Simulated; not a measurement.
**BH₃OZn: a spread of methods and bases**

Aim: run BH₃OZn under a spread of inputs, and see what each costs and gives.

Program: an electronic-structure code, Gaussian basis. Level of theory: the settings change from run to run. These are calculated values, not measurements.

## (1) The geometry

An earlier PBE0-D4 in a triple-zeta def2 set relaxation fixed the geometry.

SMILES `[BH2][Zn][OH]`, 6 atoms, charge 0, spin multiplicity 1.

Atoms are counted from 1 here; the program's logs count them from 0.

Bond lengths: B1–Zn2 2.036 Å, B1–H4 1.197 Å, B1–H5 1.197 Å, Zn2–O3 1.783 Å, O3–H6 0.958 Å. Angles: Zn2–B1–H4 122.1°, Zn2–B1–H5 121.9°, H4–B1–H5 116.0°, B1–Zn2–O3 176.1°, Zn2–O3–H6 118.1°.

## (2) revPBE0/6-31G*

This run has charge -1, multiplicity 2.

The input, in.yaml:

```yaml
crystal:
  periodic: [false, false, false]
  atoms:
    - {symbol: B, position_ang: [-1.105582, 0.409385, -0.906529]}
    - {symbol: Zn, position_ang: [0.421094, -0.026509, 0.368434]}
    - {symbol: O, position_ang: [1.765417, -0.289779, 1.509982]}
    - {symbol: H, position_ang: [-1.663866, -0.437195, -1.543047]}
    - {symbol: H, position_ang: [-1.498497, 1.529226, -1.064790]}
    - {symbol: H, position_ang: [2.081444, -1.185128, 1.635950]}
basis:
  gaussian: {orbitals: "6-31G*"}
total_charge: -1
magnetization: {spin_polarized: true, initial_magnetization: 1}
hamiltonian: {xc: {name: revPBE0}}
output: {forces: true}
```

The run is started by

```console
$ dft run in.yaml --threads 2 --pin off --events-out ev --progress --plain --max-ram 4352MiB
```

What it wrote (excerpt; [...] marks lines left out):

```text
Functional definition: revPBE0
  name "revPBE0"
  cite "Zhang & Yang, Phys. Rev. Lett. 80, 890 (1998) doi:10.1103/PhysRevLett.80.890"
  cite "Adamo & Barone, J. Chem. Phys. 110, 6158 (1999) doi:10.1063/1.478522"
  cite "Perdew, Burke & Ernzerhof, Phys. Rev. Lett. 77, 3865 (1996) doi:10.1103/PhysRevLett.77.3865"
[...]
687 factors; integrals over basis functions are off by at most 6.6e-4 eV
[...]
mean field -51177.55071501 eV, -1880.7402993870 hartree, gradient 6.7e-5 eV, S^2 0.753694; 0 other end points of the search recorded, 0 dependent functions left out
[...]
reference -51177.55075364 eV, -1880.7403008064 hartree; 24, 23 occupied and 48, 49 virtual orbitals, 687 factors
Total energy: -51177.55075364 eV, -1880.7403008064 hartree
Atom 0 at    -1.105582     0.409385    -0.906529 Å, force     0.896647    -0.296821     0.741383 eV/Å
Atom 1 at     0.421094    -0.026509     0.368434 Å, force    -1.261571     0.293865    -1.064789 eV/Å
Atom 2 at     1.765417    -0.289779     1.509982 Å, force     0.595947     0.230857     0.566309 eV/Å
Atom 3 at    -1.663866    -0.437195    -1.543047 Å, force    -0.157673    -0.384399    -0.203755 eV/Å
Atom 4 at    -1.498497     1.529226    -1.064790 Å, force    -0.073486     0.458268     0.012649 eV/Å
Atom 5 at     2.081444    -1.185128     1.635950 Å, force     0.000134    -0.301770    -0.051797 eV/Å
Dipole moment:     0.698542    -0.470846     0.536963 e Å
```

Wall time 2.7 s (2 threads of Arm Neoverse V1, shared host).

Largest force 1.677 eV/Å, ⟨S²⟩ 0.754.

## (3) r2SCAN0/def2-SVP

in.yaml, as its differences from that of step 2:

```diff
@@ -10,6 +10,4 @@
 basis:
-  gaussian: {orbitals: "6-31G*"}
-total_charge: -1
-magnetization: {spin_polarized: true, initial_magnetization: 1}
-hamiltonian: {xc: {name: revPBE0}}
+  gaussian: {orbitals: def2-SVP}
+hamiltonian: {xc: {name: r2SCAN0}}
 output: {forces: true}
```

The command is unchanged.

What it wrote (excerpt; [...] marks lines left out):

```text
Functional definition: r2SCAN0
  name "r2SCAN0"
  cite "Bursch, Neugebauer, Ehlert & Grimme, J. Chem. Phys. 156, 134105 (2022) doi:10.1063/5.0086040"
  cite "Furness, Kaplan, Ning, Perdew & Sun, J. Phys. Chem. Lett. 11, 8208 (2020) doi:10.1021/acs.jpclett.0c02405"
  cite "Furness, Kaplan, Ning, Perdew & Sun, J. Phys. Chem. Lett. 11, 9248 (2020) doi:10.1021/acs.jpclett.0c03077"
  parent r2scan
[...]
727 factors; integrals over basis functions are off by at most 9.5e-4 eV
[...]
mean field -51178.61298525 eV, -1880.7793370979 hartree, gradient 2.2e-5 eV, S^2 0.000000; 0 other end points of the search recorded, 0 dependent functions left out
[...]
reference -51178.61299561 eV, -1880.7793374790 hartree; 23, 23 occupied and 51, 51 virtual orbitals, 727 factors
Total energy: -51178.61299561 eV, -1880.7793374790 hartree
Atom 0 at    -1.105582     0.409385    -0.906529 Å, force     0.184243    -0.055810     0.152891 eV/Å
Atom 1 at     0.421094    -0.026509     0.368434 Å, force     0.220840    -0.029943     0.188794 eV/Å
Atom 2 at     1.765417    -0.289779     1.509982 Å, force    -0.220614    -0.044145    -0.201810 eV/Å
Atom 3 at    -1.663866    -0.437195    -1.543047 Å, force    -0.098729    -0.134299    -0.109555 eV/Å
Atom 4 at    -1.498497     1.529226    -1.064790 Å, force    -0.066313     0.180519    -0.027662 eV/Å
Atom 5 at     2.081444    -1.185128     1.635950 Å, force    -0.019427     0.083679    -0.002658 eV/Å
Dipole moment:    -0.196823    -0.242370    -0.214781 e Å
```

It took 2.7 s on 2 threads of Arm Neoverse V1, shared host.

Largest force 0.302 eV/Å, dipole 1.82 D.

## (4) LC-wPBE/cc-pVTZ-DK

Options: multiplicity 3, the search for lower states set to full.

in.yaml, as its differences from that of step 3:

```diff
@@ -10,4 +10,6 @@
 basis:
-  gaussian: {orbitals: def2-SVP}
-hamiltonian: {xc: {name: r2SCAN0}}
+  gaussian: {orbitals: cc-pVTZ-DK}
+magnetization: {spin_polarized: true, initial_magnetization: 2}
+hamiltonian: {xc: {name: LC-wPBE}}
+scf: {lower_state_search: full}
 output: {forces: true}
```

Same command.

What it wrote (excerpt; [...] marks lines left out):

```text
Functional definition: LC-wPBE
  name "LC-wPBE"
  cite "Vydrov & Scuseria, J. Chem. Phys. 125, 234109 (2006) doi:10.1063/1.2409292"
  cite "Heyd & Scuseria, J. Chem. Phys. 120, 7274 (2004) doi:10.1063/1.1668634"
  cite "Ernzerhof & Perdew, J. Chem. Phys. 109, 3313 (1998) doi:10.1063/1.476928"
  cite "Perdew, Burke & Ernzerhof, Phys. Rev. Lett. 77, 3865 (1996) doi:10.1103/PhysRevLett.77.3865"
  parent pbe
[...]
1080 factors; their error is unknown
254 factors; integrals over basis functions are off by at most 5.4e-5 eV
[...]
mean field -51633.83144991 eV, -1897.5083071163 hartree, gradient 8.6e-5 eV, S^2 2.006552; 4 other end points of the search recorded, 0 dependent functions left out
[...]
reference -51633.83144992 eV, -1897.5083071166 hartree; 24, 22 occupied and 146, 148 virtual orbitals, 1080 factors
Total energy: -51633.83144992 eV, -1897.5083071166 hartree
Relativity: scalar
Atom 0 at    -1.105582     0.409385    -0.906529 Å, force    -1.499240     0.381447    -1.260678 eV/Å
Atom 1 at     0.421094    -0.026509     0.368434 Å, force     0.468216    -0.093757     0.395906 eV/Å
Atom 2 at     1.765417    -0.289779     1.509982 Å, force    -0.470219     0.170018    -0.385181 eV/Å
Atom 3 at    -1.663866    -0.437195    -1.543047 Å, force     0.742684    -0.823263     0.517679 eV/Å
Atom 4 at    -1.498497     1.529226    -1.064790 Å, force     0.854065     0.381295     0.819395 eV/Å
Atom 5 at     2.081444    -1.185128     1.635950 Å, force    -0.095507    -0.015741    -0.087121 eV/Å
Dipole moment:     0.139328    -0.318786     0.069147 e Å
```

Wall time 15 s (2 threads of Arm Neoverse V1, shared host); peak memory 0.46 GiB.

Largest force 1.996 eV/Å, dipole 1.70 D, ⟨S²⟩ 2.007.

## (5) B97M-V/def2-mTZVPP

Set apart from the defaults: relativity set to scalar.

in.yaml, as its differences from that of step 4:

```diff
@@ -10,6 +10,4 @@
 basis:
-  gaussian: {orbitals: cc-pVTZ-DK}
-magnetization: {spin_polarized: true, initial_magnetization: 2}
-hamiltonian: {xc: {name: LC-wPBE}}
-scf: {lower_state_search: full}
+  gaussian: {orbitals: def2-mTZVPP}
+hamiltonian: {xc: {name: B97M-V}, pseudopotentials: {relativity: scalar}}
 output: {forces: true}
```

Same command.

What it wrote:

```text
Functional definition: B97M-V
  name "B97M-V"
  cite "Mardirossian & Head-Gordon, J. Chem. Phys. 142, 074111 (2015) doi:10.1063/1.4907719"
  cite "Becke, J. Chem. Phys. 107, 8554 (1997) doi:10.1063/1.475007"
  cite "Vydrov & Van Voorhis, J. Chem. Phys. 133, 244103 (2010) doi:10.1063/1.3521275"
  # Of w^i u^j: cxij and so on, Table III.
  parameter cx00 = 1.000
  parameter cx01 = 1.308
  parameter cx02 = 1.901
  parameter cx10 = 0.416
  parameter cx11 = 3.070
  parameter css00 = 1.000
  parameter css02 = -1.855
  parameter css10 = -5.668
  parameter css32 = -20.497
  parameter css42 = -20.364
  parameter cos00 = 1.000
  parameter cos01 = 1.573
  parameter cos03 = -6.298
  parameter cos10 = 2.535
  parameter cos32 = -6.427
  parameter b = 6.0
  parameter c = 0.01
  gx(w, u) = cx00 + cx01*u + cx02*u^2 + (cx10 + cx11*u)*w
  gss(w, u) = css00 + css02*u^2 + css10*w + (css32*w^3 + css42*w^4)*u^2
  gos(w, u) = cos00 + cos01*u + cos03*u^3 + cos10*w + cos32*w^3*u^2
  exchange = spin_sum(e_x_unif_s*gx(b97_w, b97_u_x))
  correlation = spin_sum(e_c_pw_mod_same_spin*gss(b97_w, b97_u_same))
      + integral(e_c_pw_mod_opposite_spin*gos(b97_w_opposite, b97_u_opposite)) + vv10(b, c)
877 factors; their error is unknown
mean field evaluation 1: about -51533.0426 eV, gradient 7.7e1 eV
mean field evaluation 2: about -51437.4877 eV, gradient 2.1e2 eV
mean field evaluation 4: about -51541.4407 eV, gradient 3.0e1 eV
mean field evaluation 8: about -51542.4079 eV, gradient 4.7e-2 eV
mean field evaluation 16: about -51542.3996 eV, gradient 2.3e-5 eV
mean field -51542.39963789 eV, -1894.1482499991 hartree, gradient 2.3e-5 eV, S^2 0.000000; 0 other end points of the search recorded, 0 dependent functions left out
the calculation of the forces begins
reference -51542.39969999 eV, -1894.1482522814 hartree; 23, 23 occupied and 68, 68 virtual orbitals, 877 factors
Total energy: -51542.39969999 eV, -1894.1482522814 hartree
Relativity: scalar
Atom 0 at    -1.105582     0.409385    -0.906529 Å, force     0.125820    -0.005472     0.109795 eV/Å
Atom 1 at     0.421094    -0.026509     0.368434 Å, force    -0.007024    -0.086757    -0.022248 eV/Å
Atom 2 at     1.765417    -0.289779     1.509982 Å, force    -0.084974     0.115312    -0.054903 eV/Å
Atom 3 at    -1.663866    -0.437195    -1.543047 Å, force     0.039582     0.052366     0.044181 eV/Å
Atom 4 at    -1.498497     1.529226    -1.064790 Å, force     0.020134    -0.075907     0.005418 eV/Å
Atom 5 at     2.081444    -1.185128     1.635950 Å, force    -0.093540     0.000458    -0.082243 eV/Å
Dipole moment:    -0.171532    -0.206730    -0.186413 e Å
```

Wall time 5 s (2 threads of Arm Neoverse V1, shared host).

Largest force 0.167 eV/Å, dipole 1.57 D.

## (6) revPBE0/aug-pcseg-2

This run has atoms shaken by 0.15 Å, density fitting with def2-universal-jkfit, high accuracy, the search for lower states set to full.

The input, in.yaml:

```yaml
crystal:
  periodic: [false, false, false]
  atoms:
    - {symbol: B, position_ang: [-1.032510, 0.644443, -0.941634]}
    - {symbol: Zn, position_ang: [0.451448, 0.086387, 0.376190]}
    - {symbol: O, position_ang: [1.810563, -0.349190, 1.595833]}
    - {symbol: H, position_ang: [-1.646416, -0.582283, -1.726264]}
    - {symbol: H, position_ang: [-1.517930, 1.425866, -1.077803]}
    - {symbol: H, position_ang: [2.300783, -1.405127, 1.615437]}
basis:
  gaussian: {orbitals: aug-pcseg-2, fitting: {mean_field: def2-universal-jkfit}}
hamiltonian: {xc: {name: revPBE0}}
accuracy: high
scf: {lower_state_search: full}
output: {forces: true}
```

Launched as before.

What it wrote (excerpt; [...] marks lines left out):

```text
Functional definition: revPBE0
  name "revPBE0"
  cite "Zhang & Yang, Phys. Rev. Lett. 80, 890 (1998) doi:10.1103/PhysRevLett.80.890"
  cite "Adamo & Barone, J. Chem. Phys. 110, 6158 (1999) doi:10.1063/1.478522"
  cite "Perdew, Burke & Ernzerhof, Phys. Rev. Lett. 77, 3865 (1996) doi:10.1103/PhysRevLett.77.3865"
[...]
470 factors; integrals over basis functions are off by at most 1.4e0 eV
[...]
mean field -51185.22708330 eV, -1881.0224007184 hartree, gradient 5.6e-8 eV, S^2 0.000000; 2 other end points of the search recorded, 0 dependent functions left out
[...]
reference -51185.22708909 eV, -1881.0224009310 hartree; 23, 23 occupied and 219, 219 virtual orbitals, 470 factors
Total energy: -51185.22708909 eV, -1881.0224009310 hartree
Atom 0 at    -1.032510     0.644443    -0.941634 Å, force     5.098149   -13.754763     0.607502 eV/Å
Atom 1 at     0.451448     0.086387     0.376190 Å, force     1.050332    -0.401905     0.639215 eV/Å
Atom 2 at     1.810563    -0.349190     1.595833 Å, force     1.487673    -4.597860    -0.569310 eV/Å
Atom 3 at    -1.646416    -0.582283    -1.726264 Å, force     1.453300     2.757593     1.654654 eV/Å
Atom 4 at    -1.517930     1.425866    -1.077803 Å, force    -6.466989    10.864073    -2.004028 eV/Å
Atom 5 at     2.300783    -1.405127     1.615437 Å, force    -2.622465     5.132862    -0.328032 eV/Å
Dipole moment:    -0.171516    -0.028558    -0.239684 e Å
```

It took 19 s on 2 threads of Arm Neoverse V1, shared host; peak memory 0.41 GiB.

Largest force 14.682 eV/Å, dipole 1.42 D.

[end of part 1 of 2]
